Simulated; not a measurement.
# C2H6BCl3O: single points with varied inputs

Aim: run C2H6BCl3O under a spread of inputs, and see what each costs and gives.

Program: an electronic-structure code, Gaussian basis. Level of theory: the settings change from run to run. These are calculated values, not measurements.

## 1. The molecule

The geometry comes from an earlier relaxation with PBE0-D4 in a triple-zeta def2 set; it is a stationary point, not always the lowest conformer.

SMILES `C[O+](C)[B-](Cl)(Cl)Cl`, 13 atoms, charge 0, spin multiplicity 1.

Atoms are counted from 1 here; the program's logs count them from 0.

Bond lengths: C1–O2 1.444 Å, C1–H8 1.089 Å, C1–H9 1.084 Å, C1–H10 1.091 Å, O2–C3 1.444 Å, O2–B4 1.619 Å, C3–H11 1.084 Å, C3–H12 1.091 Å, C3–H13 1.089 Å, B4–Cl5 1.813 Å, B4–Cl6 1.826 Å, B4–Cl7 1.813 Å. Angles: O2–C1–H8 107.2°, O2–C1–H9 107.1°, O2–C1–H10 109.3°, H8–C1–H9 110.9°, H8–C1–H10 111.4°, H9–C1–H10 110.8°, C1–O2–C3 110.8°, C1–O2–B4 116.4°, C3–O2–B4 116.4°, O2–C3–H11 107.1°, O2–C3–H12 109.3°, O2–C3–H13 107.2°, H11–C3–H12 110.8°, H11–C3–H13 110.9°, H12–C3–H13 111.3°, O2–B4–Cl5 105.7°, O2–B4–Cl6 105.4°, O2–B4–Cl7 105.7° and more.

Geometry (Å):

```xyz
13
C2H6BCl3O
C     0.7833    0.8428    0.8558
O     0.3143    0.0202   -0.2344
C     0.3864   -1.3798    0.1116
B    -1.0381    0.5104   -0.9764
Cl   -0.7338    2.2296   -1.4667
Cl   -2.3643    0.3337    0.2663
Cl   -1.2393   -0.5864   -2.4064
H     1.8016    0.5297    1.0796
H     0.7605    1.8710    0.5122
H     0.1278    0.7074    1.7169
H     0.0845   -1.9411   -0.7656
H    -0.2838   -1.5788    0.9487
H     1.4214   -1.5933    0.3731
```

## 2. revPBE/def2-TZVP

The input, in.yaml:

```yaml
crystal:
  periodic: [false, false, false]
  atoms:
    - {symbol: C, position_ang: [0.783264, 0.842763, 0.855770]}
    - {symbol: O, position_ang: [0.314312, 0.020218, -0.234356]}
    - {symbol: C, position_ang: [0.386428, -1.379766, 0.111594]}
    - {symbol: B, position_ang: [-1.038079, 0.510406, -0.976381]}
    - {symbol: Cl, position_ang: [-0.733811, 2.229593, -1.466658]}
    - {symbol: Cl, position_ang: [-2.364340, 0.333687, 0.266339]}
    - {symbol: Cl, position_ang: [-1.239288, -0.586370, -2.406432]}
    - {symbol: H, position_ang: [1.801592, 0.529667, 1.079619]}
    - {symbol: H, position_ang: [0.760513, 1.870999, 0.512224]}
    - {symbol: H, position_ang: [0.127822, 0.707350, 1.716943]}
    - {symbol: H, position_ang: [0.084451, -1.941131, -0.765594]}
    - {symbol: H, position_ang: [-0.283754, -1.578832, 0.948747]}
    - {symbol: H, position_ang: [1.421392, -1.593284, 0.373085]}
basis:
  gaussian: {orbitals: def2-TZVP}
hamiltonian: {xc: {name: revPBE}}
output: {forces: true}
```

On the command line:

```console
$ dft run in.yaml --threads 4 --pin off --events-out ev --progress --plain --max-ram 11315MiB
```

The program printed, shortened:

```text
Functional definition: revPBE
  name "revPBE"
  cite "Zhang & Yang, Phys. Rev. Lett. 80, 890 (1998) doi:10.1103/PhysRevLett.80.890"
  cite "Perdew, Burke & Ernzerhof, Phys. Rev. Lett. 77, 3865 (1996) doi:10.1103/PhysRevLett.77.3865"
[...]
1712 factors; their error is unknown
[...]
mean field -42460.56490558 eV, -1560.3969794755 hartree, gradient 5.4e-5 eV, S^2 0.000000; 0 other end points of the search recorded, 0 dependent functions left out
[...]
reference -42460.56496008 eV, -1560.3969814784 hartree; 41, 41 occupied and 230, 230 virtual orbitals, 1712 factors
Total energy: -42460.56496008 eV, -1560.3969814784 hartree
Atom 0 at     0.783264     0.842763     0.855770 Å, force     0.189494     0.264763     0.387234 eV/Å
Atom 1 at     0.314312     0.020218    -0.234356 Å, force     0.244312     0.111291    -0.462856 eV/Å
Atom 2 at     0.386428    -1.379766     0.111594 Å, force     0.055905    -0.483961     0.136608 eV/Å
Atom 3 at    -1.038079     0.510406    -0.976381 Å, force    -0.234722     0.078454    -0.109443 eV/Å
Atom 4 at    -0.733811     2.229593    -1.466658 Å, force     0.050054     0.481023    -0.183167 eV/Å
Atom 5 at    -2.364340     0.333687     0.266339 Å, force    -0.435084    -0.022501     0.301001 eV/Å
Atom 6 at    -1.239288    -0.586370    -2.406432 Å, force    -0.084606    -0.268872    -0.433527 eV/Å
Atom 7 at     1.801592     0.529667     1.079619 Å, force     0.268286    -0.055300     0.079433 eV/Å
Atom 8 at     0.760513     1.870999     0.512224 Å, force     0.013595     0.246226    -0.056069 eV/Å
Atom 9 at     0.127822     0.707350     1.716943 Å, force    -0.126321    -0.001224     0.249109 eV/Å
Atom 10 at     0.084451    -1.941131    -0.765594 Å, force    -0.057385    -0.155712    -0.191001 eV/Å
Atom 11 at    -0.283754    -1.578832     0.948747 Å, force    -0.145520    -0.105558     0.213608 eV/Å
Atom 12 at     1.421392    -1.593284     0.373085 Å, force     0.261991    -0.088628     0.069070 eV/Å
Dipole moment:     0.881375    -0.404024     0.735800 e Å
```

It took 3.4 s on 4 threads of Arm Neoverse V2, shared host; peak memory 0.46 GiB.

Largest force 0.535 eV/Å, dipole 5.85 D.

## 3. wB97M-V/ANO-RCC-VTZP

Options: atoms shaken by 0.08 Å, relativity set to scalar.

The input, in.yaml:

```yaml
crystal:
  periodic: [false, false, false]
  atoms:
    - {symbol: C, position_ang: [0.681543, 1.015750, 0.783109]}
    - {symbol: O, position_ang: [0.299836, -0.081671, -0.278587]}
    - {symbol: C, position_ang: [0.315249, -1.345458, 0.130964]}
    - {symbol: B, position_ang: [-0.921015, 0.673071, -0.931194]}
    - {symbol: Cl, position_ang: [-0.677803, 2.219759, -1.452003]}
    - {symbol: Cl, position_ang: [-2.455125, 0.409472, 0.308036]}
    - {symbol: Cl, position_ang: [-1.278669, -0.539427, -2.466317]}
    - {symbol: H, position_ang: [1.683543, 0.721776, 1.054621]}
    - {symbol: H, position_ang: [0.669474, 1.950585, 0.662706]}
    - {symbol: H, position_ang: [0.031413, 0.804710, 1.647061]}
    - {symbol: H, position_ang: [-0.001273, -2.012743, -0.649227]}
    - {symbol: H, position_ang: [-0.151597, -1.648612, 0.993454]}
    - {symbol: H, position_ang: [1.470545, -1.624748, 0.443845]}
basis:
  gaussian: {orbitals: ANO-RCC-VTZP}
hamiltonian: {xc: {name: wB97M-V}, pseudopotentials: {relativity: scalar}}
output: {forces: true}
```

Launched as before.

The program printed, shortened:

```text
Functional definition: wB97M-V
  name "wB97M-V"
  cite "Mardirossian & Head-Gordon, J. Chem. Phys. 144, 214110 (2016) doi:10.1063/1.4952647"
  cite "Becke, J. Chem. Phys. 107, 8554 (1997) doi:10.1063/1.475007"
  cite "Vydrov & Van Voorhis, J. Chem. Phys. 133, 244103 (2010) doi:10.1063/1.3521275"
  # Of w^i u^j: cxij and so on, Table III.
[...]
  gx(w, u) = 1 - cx + cx01*u + cx10*w
  gss(w, u) = css00 + css04*u^4 + css10*w + css20*w^2 + css43*w^4*u^3
  gos(w, u) = cos00 + cos10*w + (cos20 + cos21*u)*w^2 + (cos60 + cos61*u)*w^6
[...]
      + integral(e_c_pw_mod_opposite_spin*gos(b97_w_opposite, b97_u_opposite)) + vv10(b, c)
2268 factors; their error is unknown
533 factors; integrals over basis functions are off by at most 4.1e-6 eV
[...]
Atom 3 at    -0.921015     0.673071    -0.931194 Å, force    -3.002775    -5.746990    -0.443658 eV/Å
Atom 4 at    -0.677803     2.219759    -1.452003 Å, force     0.713671     3.260328    -0.920852 eV/Å
Atom 5 at    -2.455125     0.409472     0.308036 Å, force     1.483236     0.318296    -0.793394 eV/Å
Atom 6 at    -1.278669    -0.539427    -2.466317 Å, force     0.206650     0.809415     1.015543 eV/Å
Atom 7 at     1.683543     0.721776     1.054621 Å, force     0.291289    -0.179365     0.012248 eV/Å
Atom 8 at     0.669474     1.950585     0.662706 Å, force    -0.619398     6.912083    -2.802528 eV/Å
Atom 9 at     0.031413     0.804710     1.647061 Å, force     0.147067    -0.143648    -0.478169 eV/Å
Atom 10 at    -0.001273    -2.012743    -0.649227 Å, force     0.009355     0.115469    -0.536266 eV/Å
Atom 11 at    -0.151597    -1.648612     0.993454 Å, force    -1.946255     0.328934     2.120523 eV/Å
Atom 12 at     1.470545    -1.624748     0.443845 Å, force    -2.540010     0.677870    -1.206238 eV/Å
Dipole moment:     1.099896     0.000066     0.880937 e Å
```

Wall time 43 s (4 threads of Arm Neoverse V2, shared host); peak memory 2.4 GiB.

Largest force 10.380 eV/Å, dipole 6.77 D.

## 4. B97M-V/def2-mTZVPP

This run has multiplicity 3, density fitting with def2-universal-jkfit.

The input, in.yaml:

```yaml
crystal:
  periodic: [false, false, false]
  atoms:
    - {symbol: C, position_ang: [0.783264, 0.842763, 0.855770]}
    - {symbol: O, position_ang: [0.314312, 0.020218, -0.234356]}
    - {symbol: C, position_ang: [0.386428, -1.379766, 0.111594]}
    - {symbol: B, position_ang: [-1.038079, 0.510406, -0.976381]}
    - {symbol: Cl, position_ang: [-0.733811, 2.229593, -1.466658]}
    - {symbol: Cl, position_ang: [-2.364340, 0.333687, 0.266339]}
    - {symbol: Cl, position_ang: [-1.239288, -0.586370, -2.406432]}
    - {symbol: H, position_ang: [1.801592, 0.529667, 1.079619]}
    - {symbol: H, position_ang: [0.760513, 1.870999, 0.512224]}
    - {symbol: H, position_ang: [0.127822, 0.707350, 1.716943]}
    - {symbol: H, position_ang: [0.084451, -1.941131, -0.765594]}
    - {symbol: H, position_ang: [-0.283754, -1.578832, 0.948747]}
    - {symbol: H, position_ang: [1.421392, -1.593284, 0.373085]}
basis:
  gaussian: {orbitals: def2-mTZVPP, fitting: {mean_field: def2-universal-jkfit}}
magnetization: {spin_polarized: true, initial_magnetization: 2}
hamiltonian: {xc: {name: B97M-V}}
output: {forces: true}
```

Same command.

The program printed, shortened:

```text
Functional definition: B97M-V
  name "B97M-V"
  cite "Mardirossian & Head-Gordon, J. Chem. Phys. 142, 074111 (2015) doi:10.1063/1.4907719"
  cite "Becke, J. Chem. Phys. 107, 8554 (1997) doi:10.1063/1.475007"
  cite "Vydrov & Van Voorhis, J. Chem. Phys. 133, 244103 (2010) doi:10.1063/1.3521275"
  # Of w^i u^j: cxij and so on, Table III.
[...]
  gx(w, u) = cx00 + cx01*u + cx02*u^2 + (cx10 + cx11*u)*w
  gss(w, u) = css00 + css02*u^2 + css10*w + (css32*w^3 + css42*w^4)*u^2
  gos(w, u) = cos00 + cos01*u + cos03*u^3 + cos10*w + cos32*w^3*u^2
[...]
      + integral(e_c_pw_mod_opposite_spin*gos(b97_w_opposite, b97_u_opposite)) + vv10(b, c)
794 factors; integrals over basis functions are off by at most 8.7e-1 eV
[...]
mean field -42451.30381255 eV, -1560.0566405840 hartree, gradient 4.8e-6 eV, S^2 2.003107; 10 other end points of the search recorded, 0 dependent functions left out
[...]
Atom 3 at    -1.038079     0.510406    -0.976381 Å, force     0.662282    -0.123067     0.011275 eV/Å
Atom 4 at    -0.733811     2.229593    -1.466658 Å, force     0.019863     0.599486    -0.292368 eV/Å
Atom 5 at    -2.364340     0.333687     0.266339 Å, force    -0.717061    -0.074439     0.609170 eV/Å
Atom 6 at    -1.239288    -0.586370    -2.406432 Å, force    -0.138493    -0.284889    -0.587324 eV/Å
Atom 7 at     1.801592     0.529667     1.079619 Å, force    -0.199329     0.026800    -0.084807 eV/Å
Atom 8 at     0.760513     1.870999     0.512224 Å, force     0.093020    -0.158539     0.193380 eV/Å
Atom 9 at     0.127822     0.707350     1.716943 Å, force     0.112493     0.019293    -0.090260 eV/Å
Atom 10 at     0.084451    -1.941131    -0.765594 Å, force     0.115933    -0.023973     0.238499 eV/Å
Atom 11 at    -0.283754    -1.578832     0.948747 Å, force     0.109873     0.003435    -0.094952 eV/Å
Atom 12 at     1.421392    -1.593284     0.373085 Å, force    -0.187349     0.092082    -0.064326 eV/Å
Dipole moment:     0.193365    -0.099320     0.192991 e Å
```

Wall time 57 s (4 threads of Arm Neoverse V2, shared host); peak memory 0.7 GiB.

Largest force 2.846 eV/Å, dipole 1.40 D, ⟨S²⟩ 2.003.

## 5. B3LYP/def2-SVP

Options: unrestricted orbitals, atoms shaken by 0.03 Å, a grid of angular degree 23.

The input, in.yaml:

```yaml
crystal:
  periodic: [false, false, false]
  atoms:
    - {symbol: C, position_ang: [0.766179, 0.843038, 0.858365]}
    - {symbol: O, position_ang: [0.322455, 0.088490, -0.206473]}
    - {symbol: C, position_ang: [0.313871, -1.384589, 0.059975]}
    - {symbol: B, position_ang: [-1.035224, 0.514040, -0.950698]}
    - {symbol: Cl, position_ang: [-0.758630, 2.206898, -1.438240]}
    - {symbol: Cl, position_ang: [-2.402090, 0.330722, 0.275070]}
    - {symbol: Cl, position_ang: [-1.225796, -0.596736, -2.457639]}
    - {symbol: H, position_ang: [1.804969, 0.553229, 1.048762]}
    - {symbol: H, position_ang: [0.761221, 1.869192, 0.516444]}
    - {symbol: H, position_ang: [0.108270, 0.719147, 1.698021]}
    - {symbol: H, position_ang: [0.094648, -1.965887, -0.784398]}
    - {symbol: H, position_ang: [-0.233406, -1.555909, 0.954475]}
    - {symbol: H, position_ang: [1.436116, -1.551195, 0.345970]}
basis:
  gaussian: {orbitals: def2-SVP, final_grid: {core_spheres: 8, valence_spheres: 7, degree: 23}}
magnetization: {spin_polarized: true, initial_magnetization: 0}
hamiltonian: {xc: {name: B3LYP}}
output: {forces: true}
```

Same command.

The program printed, shortened:

```text
Functional definition: B3LYP
  name "B3LYP"
  cite "Stephens, Devlin, Chabalowski & Frisch, J. Phys. Chem. 98, 11623 (1994) doi:10.1021/j100096a001"
  cite "Becke, Phys. Rev. A 38, 3098 (1988) doi:10.1103/PhysRevA.38.3098"
  cite "Lee, Yang & Parr, Phys. Rev. B 37, 785 (1988) doi:10.1103/PhysRevB.37.785"
  cite "Vosko, Wilk & Nusair, Can. J. Phys. 58, 1200 (1980) doi:10.1139/p80-159"
[...]
1353 factors; integrals over basis functions are off by at most 1.5e-3 eV
[...]
mean field -42451.72448963 eV, -1560.0721001817 hartree, gradient 3.7e-5 eV, S^2 0.000000; 0 other end points of the search recorded, 0 dependent functions left out
[...]
reference -42451.72479685 eV, -1560.0721114716 hartree; 41, 41 occupied and 99, 99 virtual orbitals, 1353 factors
Total energy: -42451.72479685 eV, -1560.0721114716 hartree
[...]
Atom 3 at    -1.035224     0.514040    -0.950698 Å, force    -0.443440    -0.233140    -0.594318 eV/Å
Atom 4 at    -0.758630     2.206898    -1.438240 Å, force     0.041983     0.987092    -0.358547 eV/Å
Atom 5 at    -2.402090     0.330722     0.275070 Å, force     0.114961    -0.178906    -0.000121 eV/Å
Atom 6 at    -1.225796    -0.596736    -2.457639 Å, force     0.110817     0.275788     0.605114 eV/Å
Atom 7 at     1.804969     0.553229     1.048762 Å, force     0.081219    -0.069757     0.371349 eV/Å
Atom 8 at     0.761221     1.869192     0.516444 Å, force    -0.053298     0.532664     0.030405 eV/Å
Atom 9 at     0.108270     0.719147     1.698021 Å, force    -0.377273    -0.067835     0.917930 eV/Å
Atom 10 at     0.094648    -1.965887    -0.784398 Å, force    -0.813829    -0.473118    -1.461749 eV/Å
Atom 11 at    -0.233406    -1.555909     0.954475 Å, force    -1.154872    -0.321052     0.736473 eV/Å
Atom 12 at     1.436116    -1.551195     0.345970 Å, force    -1.741949    -0.102175    -0.535048 eV/Å
Dipole moment:     0.909189    -0.422012     0.792173 e Å
```

Run time: 2.5 s. Hardware: 4 threads of Arm Neoverse V2, shared host; peak memory 0.58 GiB.

Largest force 5.344 eV/Å, dipole 6.14 D, ⟨S²⟩ 0.000.

## 6. BLYP/def2-SVPD

Options: a grid of angular degree 11, D3(BJ) with three-body dispersion, the search for lower states set to off.

The input, in.yaml:

```yaml
crystal:
  periodic: [false, false, false]
  atoms:
    - {symbol: C, position_ang: [0.783264, 0.842763, 0.855770]}
    - {symbol: O, position_ang: [0.314312, 0.020218, -0.234356]}
    - {symbol: C, position_ang: [0.386428, -1.379766, 0.111594]}
    - {symbol: B, position_ang: [-1.038079, 0.510406, -0.976381]}
    - {symbol: Cl, position_ang: [-0.733811, 2.229593, -1.466658]}
    - {symbol: Cl, position_ang: [-2.364340, 0.333687, 0.266339]}
    - {symbol: Cl, position_ang: [-1.239288, -0.586370, -2.406432]}
    - {symbol: H, position_ang: [1.801592, 0.529667, 1.079619]}
    - {symbol: H, position_ang: [0.760513, 1.870999, 0.512224]}
    - {symbol: H, position_ang: [0.127822, 0.707350, 1.716943]}
    - {symbol: H, position_ang: [0.084451, -1.941131, -0.765594]}
    - {symbol: H, position_ang: [-0.283754, -1.578832, 0.948747]}
    - {symbol: H, position_ang: [1.421392, -1.593284, 0.373085]}
basis:
  gaussian: {orbitals: def2-SVPD, final_grid: {core_spheres: 5, valence_spheres: 4, degree: 11}}
hamiltonian: {xc: {name: BLYP}, dispersion: d3bjatm}
scf: {lower_state_search: off}
output: {forces: true}
```

Launched as before.

The program printed, shortened:

```text
Functional definition: BLYP
  name "BLYP"
  cite "Becke, Phys. Rev. A 38, 3098 (1988) doi:10.1103/PhysRevA.38.3098"
  cite "Lee, Yang & Parr, Phys. Rev. B 37, 785 (1988) doi:10.1103/PhysRevB.37.785"
[...]
1894 factors; their error is unknown
[...]
mean field -42449.12311547 eV, -1559.9765014443 hartree, gradient 2.8e-6 eV, S^2 0.000000; 0 other end points of the search recorded, 0 dependent functions left out
[...]
reference -42449.12342901 eV, -1559.9765129670 hartree; 41, 41 occupied and 171, 171 virtual orbitals, 1894 factors
Total energy: -42450.03159708 eV, -1560.0098875280 hartree
Atom 0 at     0.783264     0.842763     0.855770 Å, force     0.134412     0.174333     0.159762 eV/Å
Atom 1 at     0.314312     0.020218    -0.234356 Å, force     0.068470     0.146845    -0.473026 eV/Å
Atom 2 at     0.386428    -1.379766     0.111594 Å, force     0.057667    -0.269288     0.017841 eV/Å
[...]
Atom 5 at    -2.364340     0.333687     0.266339 Å, force    -0.448815    -0.105894     0.555148 eV/Å
Atom 6 at    -1.239288    -0.586370    -2.406432 Å, force    -0.130590    -0.408009    -0.574990 eV/Å
Atom 7 at     1.801592     0.529667     1.079619 Å, force     0.390332    -0.148032     0.235289 eV/Å
Atom 8 at     0.760513     1.870999     0.512224 Å, force     0.088466     0.528798    -0.119264 eV/Å
Atom 9 at     0.127822     0.707350     1.716943 Å, force    -0.259266    -0.016864     0.334309 eV/Å
Atom 10 at     0.084451    -1.941131    -0.765594 Å, force    -0.068511    -0.350257    -0.417466 eV/Å
Atom 11 at    -0.283754    -1.578832     0.948747 Å, force    -0.276843    -0.099114     0.302463 eV/Å
Atom 12 at     1.421392    -1.593284     0.373085 Å, force     0.390611    -0.150109     0.235252 eV/Å
Dipole moment:     0.905419    -0.415455     0.756996 e Å
Checks for a lower state left out: stability, starts, cluster_reference, orbital_swaps, neighbouring_geometries, increment
```

Run time: 1.2 s. Hardware: 4 threads of Arm Neoverse V2, shared host; peak memory 0.34 GiB.

Largest force 0.722 eV/Å, dipole 6.01 D.

## 7. CAM-B3LYP/6-31G

Set apart from the defaults: charge +1, multiplicity 2, atoms shaken by 0.15 Å, density fitting with def2-universal-jkfit, D4 dispersion.

The input, in.yaml:

```yaml
crystal:
  periodic: [false, false, false]
  atoms:
    - {symbol: C, position_ang: [0.299997, 0.762042, 0.882864]}
    - {symbol: O, position_ang: [0.162711, -0.172256, -0.367406]}
    - {symbol: C, position_ang: [0.253386, -1.525360, 0.154120]}
    - {symbol: B, position_ang: [-1.147348, 0.352781, -1.079852]}
    - {symbol: Cl, position_ang: [-0.543086, 2.196073, -1.679498]}
    - {symbol: Cl, position_ang: [-2.439630, 0.190073, 0.264362]}
    - {symbol: Cl, position_ang: [-1.336057, -0.709744, -2.305281]}
    - {symbol: H, position_ang: [1.564212, 0.367378, 1.194914]}
    - {symbol: H, position_ang: [0.826434, 1.812970, 0.458597]}
    - {symbol: H, position_ang: [0.378269, 0.836851, 1.547604]}
    - {symbol: H, position_ang: [0.133936, -2.042463, -0.732026]}
    - {symbol: H, position_ang: [-0.448737, -1.545051, 0.953459]}
    - {symbol: H, position_ang: [1.209018, -1.573449, 0.573246]}
basis:
  gaussian: {orbitals: 6-31G, fitting: {mean_field: def2-universal-jkfit}}
total_charge: 1
magnetization: {spin_polarized: true, initial_magnetization: 1}
hamiltonian: {xc: {name: CAM-B3LYP}, dispersion: d4}
```

Same command.

The program printed, shortened:

```text
Functional definition: CAM-B3LYP
  name "CAM-B3LYP"
  cite "Yanai, Tew & Handy, Chem. Phys. Lett. 393, 51 (2004) doi:10.1016/j.cplett.2004.06.011"
  cite "Iikura, Tsuneda, Yanai & Hirao, J. Chem. Phys. 115, 3540 (2001) doi:10.1063/1.1383587"
  cite "Becke, Phys. Rev. A 38, 3098 (1988) doi:10.1103/PhysRevA.38.3098"
  cite "Lee, Yang & Parr, Phys. Rev. B 37, 785 (1988) doi:10.1103/PhysRevB.37.785"
  cite "Vosko, Wilk & Nusair, Can. J. Phys. 58, 1200 (1980) doi:10.1139/p80-159"
[...]
  # Exact exchange under (alpha + beta erf(omega r))/r, Becke's under what is left of 1/r.
[...]
794 factors; integrals over basis functions are off by at most 7.5e-2 eV
794 factors; integrals over basis functions are off by at most 3.6e-7 eV
[...]
mean field -42436.83094842 eV, -1559.5247726372 hartree, gradient 1.2e-5 eV, S^2 0.753018; 6 other end points of the search recorded, 0 dependent functions left out
reference -42436.83106129 eV, -1559.5247767851 hartree; 41, 40 occupied and 46, 47 virtual orbitals, 794 factors
Total energy: -42437.18716295 eV, -1559.5378632797 hartree
```

It took 7 s on 4 threads of Arm Neoverse V2, shared host; peak memory 0.47 GiB.

⟨S²⟩ 0.753.

[end of part 1 of 2]
